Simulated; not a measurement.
**Ge2 (triplet): wave-function methods side by side at distance Ge1–Ge2 = 6.366 Å, cc-pVDZ**

How much of the correlation energy of Ge2 (triplet) does each wave-function method recover here?

Method: cc-pVDZ, core rule «outside noble gas», up to 28 orbitals frozen; program: unnamed code, Gaussian basis.

To be run: UHF; CCSD(T) on ROHF; CCSD(T) on UHF; BCCD(T) on ROHF; CISD; CCSDT(Q) on ROHF; CCSDT(Q) on UHF; CCSDTQ on ROHF; CCSDTQ on UHF; CASSCF and MRCISD+Q, 4 electrons in 4 orbitals; CASSCF and NEVPT2, 4 electrons in 4 orbitals; CASSCF and MRCISD+Q, 8 electrons in 8 orbitals; CASSCF and NEVPT2, 8 electrons in 8 orbitals; Full CI.

13 further runs of the same task are left out: 2 for a known fault of the program, 11 that didn't finish.

## 1. The system

The geometry derives from a PBE0/def2-TZVP stationary point (not a proven minimum). One bond is set to the value named and the two fragments are kept rigid. No spin-orbit coupling is included. The filled d shell of Ge may be among the frozen orbitals whatever the setting's name suggests; the logs give the count.

2 atoms, charge 0, spin multiplicity 3.

Atoms are counted from 1 here; the program's logs count them from 0.

No contacts short enough for the rule that draws bonds.

Geometry (Å):

```xyz
2

Ge    0.0000    0.0000    0.0000
Ge    0.0000    0.0000    6.3660
```

In the tables R marks a restricted open-shell determinant and U an unrestricted one; 'pair' is the active space of 4 electrons in 4 orbitals; 'valence' is the active space of 8 electrons in 8 orbitals; energies count from the table's Hartree-Fock row.

## 2. UHF

in.yaml

```yaml
crystal:
  periodic: [false, false, false]
  atoms:
    - {symbol: Ge, position_ang: [0.000000, 0.000000, 0.000000]}
    - {symbol: Ge, position_ang: [0.000000, 0.000000, 6.366000]}
basis:
  gaussian: {orbitals: cc-pVDZ}
magnetization: {spin_polarized: true, initial_magnetization: 2}
hamiltonian: {xc: hf}
output: {orbitals: {seedname: orbitals}}
```

Launch:

```sh
dft run in.yaml --threads 1 --pin off --events-out ev --progress --plain --max-ram 3968MiB --backend cpu
```

Output:

```text
Functional definition: HF
  name "HF"
  cite "Fock, Z. Phys. 61, 126 (1930) doi:10.1007/BF01340294"
  parent pbe
  exchange = exact_x
  correlation = 0
658 factors; integrals over basis functions are off by at most 1.4e-4 eV
mean field evaluation 1: about -112936.5135 eV, gradient 2.5e0 eV
mean field evaluation 2: about -112936.5133 eV, gradient 2.5e0 eV
mean field evaluation 4: about -112936.6182 eV, gradient 1.5e-1 eV
mean field evaluation 8: about -112936.6187 eV, gradient 1.8e-2 eV
mean field evaluation 16: about -112942.6690 eV, gradient 1.7e0 eV
mean field evaluation 32: about -112942.7390 eV, gradient 4.0e-1 eV
mean field evaluation 64: about -112942.7458 eV, gradient 3.6e-3 eV
mean field evaluation 96: about -112938.1797 eV, gradient 5.7e0 eV
mean field evaluation 128: about -112942.7142 eV, gradient 9.2e-1 eV
mean field evaluation 160: about -112942.7450 eV, gradient 4.6e-2 eV
mean field evaluation 192: about -112942.7427 eV, gradient 7.5e-3 eV
mean field evaluation 224: about -112942.7365 eV, gradient 4.9e-2 eV
mean field evaluation 256: about -112942.7457 eV, gradient 1.2e-3 eV
mean field evaluation 288: about -112942.7317 eV, gradient 1.4e-1 eV
mean field evaluation 320: about -112942.7323 eV, gradient 6.4e-1 eV
mean field evaluation 352: about -112939.6869 eV, gradient 2.0e0 eV
mean field evaluation 384: about -112936.6187 eV, gradient 8.7e-5 eV
mean field -112942.74605251 eV, -4150.5693620867 hartree, gradient 2.3e-6 eV, S^2 3.032877; 9 other end points of the search recorded, 0 dependent functions left out
reference -112942.74605251 eV, -4150.5693620867 hartree; 33, 31 occupied and 21, 23 virtual orbitals, 658 factors
Total energy: -112942.74605251 eV, -4150.5693620867 hartree
```

It took 16 s on 1 thread of AMD EPYC 7R13, shared host.

From the report: ⟨S²⟩ of the determinant 3.033 (pure triplet: 2.00). The determinant is far from a pure spin state, so its energy mixes those of several spin states (harmless only where they are near-degenerate, as at dissociation).

## 3. CCSD(T) on ROHF

in.yaml

```yaml
crystal:
  periodic: [false, false, false]
  atoms:
    - {symbol: Ge, position_ang: [0.000000, 0.000000, 0.000000]}
    - {symbol: Ge, position_ang: [0.000000, 0.000000, 6.366000]}
basis:
  gaussian: {orbitals: cc-pVDZ}
magnetization: {spin_polarized: false, initial_magnetization: 2}
correlation: {method: ccsd_t, electrons: outside_noble_gas}
output: {forces: true}
```

Same command.

Output (excerpt; [...] marks lines left out):

```text
Functional definition: HF
  name "HF"
  cite "Fock, Z. Phys. 61, 126 (1930) doi:10.1007/BF01340294"
  parent pbe
[...]
658 factors; integrals over basis functions are off by at most 1.4e-4 eV
[...]
mean field -112941.37111211 eV, -4150.5188339593 hartree, gradient 9.1e-10 eV, S^2 2.000000; 41 other end points of the search recorded, 0 dependent functions left out
[...]
determinant -112941.37111211 eV, -4150.5188339593 hartree, with singles and doubles -112945.08186243 eV, -4150.6552015181 hartree
determinant -112941.35640763 eV, -4150.5182935795 hartree, with singles and doubles -112945.05764548 eV, -4150.6543115617 hartree
determinant -112941.35155516 eV, -4150.5181152547 hartree, with singles and doubles -112945.05430444 eV, -4150.6541887809 hartree
determinant -112941.34003725 eV, -4150.5176919790 hartree, with singles and doubles -112945.04716279 eV, -4150.6539263298 hartree
[...]
unrestricted determinant -112942.74605251 eV, -4150.5693620867 hartree, S^2 3.0329
28 core orbitals not correlated: weight in the atoms' cores, before any rotation towards them, 1.000 or more for the frozen orbitals, at most 0.000 for the correlated occupied ones
reference -112939.26695422 eV, -4150.4415075828 hartree; 5, 3 occupied and 21, 23 virtual orbitals, 658 factors
second order -4.65846380 eV of doubles, -0.10573709 eV of singles
cycle   1  -6.61872945 eV  change    5.1e-7 eV  update   2.2e-6
[...]
cycle  86  -6.61873777 eV  change  -2.9e-10 eV  update  7.2e-10
perturbative correction -0.84354584 eV, -0.0309997379 hartree
WARN: the results are in doubt because among natural orbitals the method converges to other amplitudes
[...]
Total energy: -112946.72923783 eV, -4150.7157414475 hartree
Atom 0 at     0.000000     0.000000     0.000000 Å, force    -0.000000    -0.000000    -0.104504 eV/Å
Atom 1 at     0.000000     0.000000     6.366000 Å, force     0.000000     0.000000     0.104503 eV/Å
Dipole moment:    -0.000000    -0.000001     0.066934 e Å
In doubt: among natural orbitals the method converges to other amplitudes
```

It took 76 s on 1 thread of AMD EPYC 7R13, shared host.

From the report: correlation -7.4623 eV; T1 0.347; largest double amplitude 0.86. Mind the lines of doubt at the end of the log.

## 4. CCSD(T) on UHF

in.yaml, as its differences from that of step 3:

```diff
@@ -7,3 +7,3 @@
   gaussian: {orbitals: cc-pVDZ}
-magnetization: {spin_polarized: false, initial_magnetization: 2}
+magnetization: {spin_polarized: true, initial_magnetization: 2}
 correlation: {method: ccsd_t, electrons: outside_noble_gas}
```

Same command.

Output (excerpt; [...] marks lines left out):

```text
Functional definition: HF
  name "HF"
  cite "Fock, Z. Phys. 61, 126 (1930) doi:10.1007/BF01340294"
  parent pbe
[...]
658 factors; integrals over basis functions are off by at most 1.4e-4 eV
[...]
mean field -112942.74605251 eV, -4150.5693620867 hartree, gradient 2.3e-6 eV, S^2 3.032877; 45 other end points of the search recorded, 0 dependent functions left out
determinant -112942.74605251 eV, -4150.5693620867 hartree, with singles and doubles -112945.84186696 eV, -4150.6831311694 hartree
determinant -112942.74585597 eV, -4150.5693548641 hartree, with singles and doubles -112945.84130895 eV, -4150.6831106629 hartree
determinant -112942.74575752 eV, -4150.5693512463 hartree, with singles and doubles -112945.84128695 eV, -4150.6831098547 hartree
determinant -112942.74573522 eV, -4150.5693504266 hartree, with singles and doubles -112945.84125997 eV, -4150.6831088631 hartree
[...]
28 core orbitals not correlated: weight in the atoms' cores, before any rotation towards them, 1.000 or more for the frozen orbitals, at most 0.000 for the correlated occupied ones
reference -112942.74605251 eV, -4150.5693620867 hartree; 5, 3 occupied and 21, 23 virtual orbitals, 658 factors
second order -2.07476931 eV of doubles, -0.00000000 eV of singles
cycle   1  -3.10983708 eV  change    1.8e-7 eV  update   4.6e-6
[...]
cycle   8  -3.10983806 eV  change   1.5e-10 eV  update  9.1e-10
perturbative correction -0.12929213 eV, -0.0047513983 hartree
WARN: the results are in doubt because among natural orbitals full CI differs from the method by -0.198 eV
[...]
Total energy: -112945.98518270 eV, -4150.6883979260 hartree
Atom 0 at     0.000000     0.000000     0.000000 Å, force    -0.000000     0.000000     0.006918 eV/Å
Atom 1 at     0.000000     0.000000     6.366000 Å, force     0.000000     0.000000    -0.006918 eV/Å
Dipole moment:     0.000000     0.000000    -0.010807 e Å
In doubt: among natural orbitals full CI differs from the method by -0.198 eV
```

Run time: 92 s. Hardware: 1 thread of AMD EPYC 7R13, shared host.

From the report: ⟨S²⟩ of the determinant 3.033 (pure triplet: 2.00); correlation -3.2391 eV; T1 0.010; largest double amplitude 0.33. The determinant is far from a pure spin state, so its energy mixes those of several spin states (harmless only where they are near-degenerate, as at dissociation). The program marks this result as in doubt; its last lines say why.

## 5. BCCD(T) on ROHF

in.yaml

```yaml
crystal:
  periodic: [false, false, false]
  atoms:
    - {symbol: Ge, position_ang: [0.000000, 0.000000, 0.000000]}
    - {symbol: Ge, position_ang: [0.000000, 0.000000, 6.366000]}
basis:
  gaussian: {orbitals: cc-pVDZ}
magnetization: {spin_polarized: false, initial_magnetization: 2}
correlation: {method: bccd_t, electrons: outside_noble_gas}
```

Launched as before.

Output (excerpt; [...] marks lines left out):

```text
Functional definition: HF
  name "HF"
  cite "Fock, Z. Phys. 61, 126 (1930) doi:10.1007/BF01340294"
  parent pbe
[...]
658 factors; integrals over basis functions are off by at most 1.4e-4 eV
[...]
mean field -112941.37111211 eV, -4150.5188339593 hartree, gradient 9.1e-10 eV, S^2 2.000000; 41 other end points of the search recorded, 0 dependent functions left out
[...]
determinant -112941.37111211 eV, -4150.5188339593 hartree, with singles and doubles -112945.08186243 eV, -4150.6552015181 hartree
determinant -112941.35640763 eV, -4150.5182935795 hartree, with singles and doubles -112945.05764548 eV, -4150.6543115617 hartree
determinant -112941.35155516 eV, -4150.5181152547 hartree, with singles and doubles -112945.05430444 eV, -4150.6541887809 hartree
determinant -112941.34003725 eV, -4150.5176919790 hartree, with singles and doubles -112945.04716279 eV, -4150.6539263298 hartree
[...]
determinant -112938.93536936 eV, -4150.4293220642 hartree, with singles and doubles -112945.32227224 eV, -4150.6640364157 hartree
determinant -112938.92811318 eV, -4150.4290554044 hartree, with singles and doubles -112945.31674596 eV, -4150.6638333287 hartree
unrestricted determinant -112942.74605251 eV, -4150.5693620867 hartree, S^2 3.0329
28 core orbitals not correlated: weight in the atoms' cores, before any rotation towards them, 1.000 or more for the frozen orbitals, at most 0.000 for the correlated occupied ones
reference -112939.26695422 eV, -4150.4415075828 hartree; 5, 3 occupied and 21, 23 virtual orbitals, 658 factors
second order -4.65846380 eV of doubles, -0.10573709 eV of singles
cycle   1  -7.76606176 eV  change    -1.1e0 eV  update   1.6e-1
[...]
cycle  20  -6.58081547 eV  change    4.2e-6 eV  update   1.7e-6
perturbative correction -0.13837746 eV, -0.0050852777 hartree
WARN: these amplitudes may be one of several solutions (largest doubles amplitude 0.36, level shift 6.99 eV)
Total energy: -112945.98614714 eV, -4150.6884333684 hartree
```

Run time: 69 s. Hardware: 1 thread of AMD EPYC 7R13, shared host.

From the report: correlation -6.7192 eV; largest double amplitude 0.36. The report flags that the cluster equations may have other roots.

## 6. CISD

in.yaml, as its differences from that of step 5:

```diff
@@ -8,2 +8,2 @@
 magnetization: {spin_polarized: false, initial_magnetization: 2}
-correlation: {method: bccd_t, electrons: outside_noble_gas}
+correlation: {active_space: {ras: {orbitals: [3, 2, 21], electrons: 8, max_holes: 2, max_particles: 2}, fixed_orbitals: true}}
```

Same command.

Output (excerpt; [...] marks lines left out):

```text
Functional definition: HF
  name "HF"
  cite "Fock, Z. Phys. 61, 126 (1930) doi:10.1007/BF01340294"
  parent pbe
[...]
658 factors; integrals over basis functions are off by at most 1.4e-4 eV
[...]
mean field -112941.37111176 eV, -4150.5188339462 hartree, gradient 6.1e-9 eV, S^2 2.000000; 19 other end points of the search recorded, 0 dependent functions left out
reference -112941.37111176 eV, -4150.5188339462 hartree; 33, 31 occupied and 21, 23 virtual orbitals, 658 factors
state -112944.68265461 eV, -4150.6405309014 hartree
Total energy: -112944.68265461 eV, -4150.6405309014 hartree
```

It took 14 s on 1 thread of AMD EPYC 7R13, shared host.

From the report: 9,528 determinants.

## 7. CCSDT(Q) on ROHF

in.yaml, as its differences from that of step 6:

```diff
@@ -8,2 +8,2 @@
 magnetization: {spin_polarized: false, initial_magnetization: 2}
-correlation: {active_space: {ras: {orbitals: [3, 2, 21], electrons: 8, max_holes: 2, max_particles: 2}, fixed_orbitals: true}}
+correlation: {method: ccsdt_q, electrons: outside_noble_gas}
```

The command is unchanged.

Output (excerpt; [...] marks lines left out):

```text
Functional definition: HF
  name "HF"
  cite "Fock, Z. Phys. 61, 126 (1930) doi:10.1007/BF01340294"
  parent pbe
[...]
982 factors; integrals over basis functions are off by at most 2.1e-7 eV
[...]
mean field -112941.37112038 eV, -4150.5188342630 hartree, gradient 5.9e-7 eV, S^2 2.000000; 39 other end points of the search recorded, 0 dependent functions left out
[...]
determinant -112941.37112038 eV, -4150.5188342630 hartree, with singles and doubles -112945.08188659 eV, -4150.6552024059 hartree
determinant -112941.35641217 eV, -4150.5182937463 hartree, with singles and doubles -112945.05765352 eV, -4150.6543118572 hartree
determinant -112941.35155878 eV, -4150.5181153876 hartree, with singles and doubles -112945.05430738 eV, -4150.6541888887 hartree
determinant -112941.34006419 eV, -4150.5176929691 hartree, with singles and doubles -112945.04718546 eV, -4150.6539271630 hartree
[...]
determinant -112938.92811370 eV, -4150.4290554235 hartree, with singles and doubles -112945.31674527 eV, -4150.6638333035 hartree
unrestricted determinant -112942.74606001 eV, -4150.5693623626 hartree, S^2 3.0329
28 core orbitals not correlated: weight in the atoms' cores, before any rotation towards them, 1.000 or more for the frozen orbitals, at most 0.000 for the correlated occupied ones
reference -112939.26692317 eV, -4150.4415064419 hartree; 5, 3 occupied and 21, 23 virtual orbitals, 982 factors
second order -4.65855847 eV of doubles, -0.10573693 eV of singles
cycle   1  -6.61878830 eV  change   -8.4e-7 eV  update   1.0e-1
[...]
the amplitudes didn't converge, or were refused; trying again from first-order amplitudes
[...]
cycle  47  -6.93062227 eV  change    1.4e-7 eV  update   1.7e-7
perturbative correction -0.10221001 eV, -0.0037561485 hartree
WARN: these amplitudes may be one of several solutions (largest doubles amplitude 1.04, level shift 6.99 eV)
Total energy: -112946.29975545 eV, -4150.6999582612 hartree
```

Run time: 2.2 min. Hardware: 1 thread of AMD EPYC 7R13, shared host; peak memory 0.33 GiB.

From the report: correlation -7.0328 eV; T1 0.037; largest double amplitude 1.04. The report flags that the cluster equations may have other roots.

## 8. CCSDT(Q) on UHF

in.yaml, as its differences from that of step 7:

```diff
@@ -7,3 +7,3 @@
   gaussian: {orbitals: cc-pVDZ}
-magnetization: {spin_polarized: false, initial_magnetization: 2}
+magnetization: {spin_polarized: true, initial_magnetization: 2}
 correlation: {method: ccsdt_q, electrons: outside_noble_gas}
```

Same command.

Output (excerpt; [...] marks lines left out):

```text
Functional definition: HF
  name "HF"
  cite "Fock, Z. Phys. 61, 126 (1930) doi:10.1007/BF01340294"
  parent pbe
[...]
982 factors; integrals over basis functions are off by at most 2.1e-7 eV
[...]
mean field -112942.74606001 eV, -4150.5693623626 hartree, gradient 4.8e-6 eV, S^2 3.032877; 45 other end points of the search recorded, 0 dependent functions left out
determinant -112942.74606001 eV, -4150.5693623626 hartree, with singles and doubles -112945.84187053 eV, -4150.6831313008 hartree
determinant -112942.74585811 eV, -4150.5693549428 hartree, with singles and doubles -112945.84131033 eV, -4150.6831107137 hartree
determinant -112942.74576226 eV, -4150.5693514204 hartree, with singles and doubles -112945.84129312 eV, -4150.6831100814 hartree
determinant -112942.74574011 eV, -4150.5693506064 hartree, with singles and doubles -112945.84126364 eV, -4150.6831089980 hartree
[...]
determinant -112942.73797053 eV, -4150.5690650796 hartree, with singles and doubles -112945.84891227 eV, -4150.6833900799 hartree
determinant -112942.73658252 eV, -4150.5690140712 hartree, with singles and doubles -112945.84774866 eV, -4150.6833473181 hartree
determinant -112942.73100318 eV, -4150.5688090343 hartree, with singles and doubles -112945.84255501 eV, -4150.6831564550 hartree
28 core orbitals not correlated: weight in the atoms' cores, before any rotation towards them, 1.000 or more for the frozen orbitals, at most 0.000 for the correlated occupied ones
reference -112942.74606001 eV, -4150.5693623626 hartree; 5, 3 occupied and 21, 23 virtual orbitals, 982 factors
second order -2.07477009 eV of doubles, -0.00000000 eV of singles
cycle   1  -2.67888554 eV  change   -6.0e-1 eV  update   7.7e-2
[...]
cycle  26  -3.47175120 eV  change   -1.9e-8 eV  update   5.9e-7
perturbative correction -0.02390734 eV, -0.0008785784 hartree
WARN: these amplitudes may be one of several solutions (largest doubles amplitude 0.88, level shift 0.00 eV)
Total energy: -112946.24171855 eV, -4150.6978254444 hartree
```

Wall time 2.1 min (1 thread of AMD EPYC 7R13, shared host); peak memory 0.29 GiB.

From the report: ⟨S²⟩ of the determinant 3.033 (pure triplet: 2.00); correlation -3.4957 eV; T1 0.010; largest double amplitude 0.88. The determinant is far from a pure spin state, so its energy mixes those of several spin states (harmless only where they are near-degenerate, as at dissociation). The report flags that the cluster equations may have other roots.

## 9. CCSDTQ on ROHF

in.yaml

```yaml
crystal:
  periodic: [false, false, false]
  atoms:
    - {symbol: Ge, position_ang: [0.000000, 0.000000, 0.000000]}
    - {symbol: Ge, position_ang: [0.000000, 0.000000, 6.366000]}
basis:
  gaussian: {orbitals: cc-pVDZ}
magnetization: {spin_polarized: false, initial_magnetization: 2}
correlation: {method: ccsdtq, electrons: outside_noble_gas}
```

Launch:

```sh
dft run in.yaml --threads 2 --pin off --events-out ev --progress --plain --max-ram 23808MiB --backend cuda --devices 0, --max-vram 18GiB
```

Output (excerpt; [...] marks lines left out):

```text
Functional definition: HF
  name "HF"
  cite "Fock, Z. Phys. 61, 126 (1930) doi:10.1007/BF01340294"
  parent pbe
[...]
982 factors; integrals over basis functions are off by at most 2.1e-7 eV
[...]
mean field -112941.37112038 eV, -4150.5188342630 hartree, gradient 2.1e-9 eV, S^2 2.000000; 37 other end points of the search recorded, 0 dependent functions left out
[...]
determinant -112941.37112038 eV, -4150.5188342630 hartree, with singles and doubles -112945.08188461 eV, -4150.6552023332 hartree
determinant -112941.35641217 eV, -4150.5182937463 hartree, with singles and doubles -112945.05765001 eV, -4150.6543117281 hartree
determinant -112941.35155885 eV, -4150.5181153901 hartree, with singles and doubles -112945.05431349 eV, -4150.6541891132 hartree
determinant -112941.34006419 eV, -4150.5176929691 hartree, with singles and doubles -112945.04718850 eV, -4150.6539272749 hartree
[...]
determinant -112938.92811370 eV, -4150.4290554235 hartree, with singles and doubles -112945.31673720 eV, -4150.6638330069 hartree
determinant -112936.57408653 eV, -4150.3425465206 hartree, with singles and doubles -112944.28372381 eV, -4150.6258704648 hartree
unrestricted determinant -112942.74606001 eV, -4150.5693623626 hartree, S^2 3.0329
28 core orbitals not correlated: weight in the atoms' cores, before any rotation towards them, 1.000 or more for the frozen orbitals, at most 0.000 for the correlated occupied ones
reference -112939.26692317 eV, -4150.4415064419 hartree; 5, 3 occupied and 21, 23 virtual orbitals, 982 factors
second order -4.65855847 eV of doubles, -0.10573693 eV of singles
cycle   1  -6.61878804 eV  change    9.3e-7 eV  update   1.0e-1
[...]
the amplitudes didn't converge, or were refused; trying again from first-order amplitudes
[...]
cycle  76  -6.96121181 eV  change    3.0e-8 eV  update   2.3e-7
WARN: these amplitudes may be one of several solutions (largest doubles amplitude 0.97, level shift 6.99 eV)
Total energy: -112946.22813498 eV, -4150.6973262574 hartree
```

Wall time 1.9 min (1 × H100 (card shared with other runs) with 2 threads of AMD EPYC 7R13, shared host); peak host memory 0.89 GiB.

From the report: correlation -6.9612 eV; T1 0.037; largest double amplitude 0.97. The report flags that the cluster equations may have other roots.

[end of part 1 of 2]
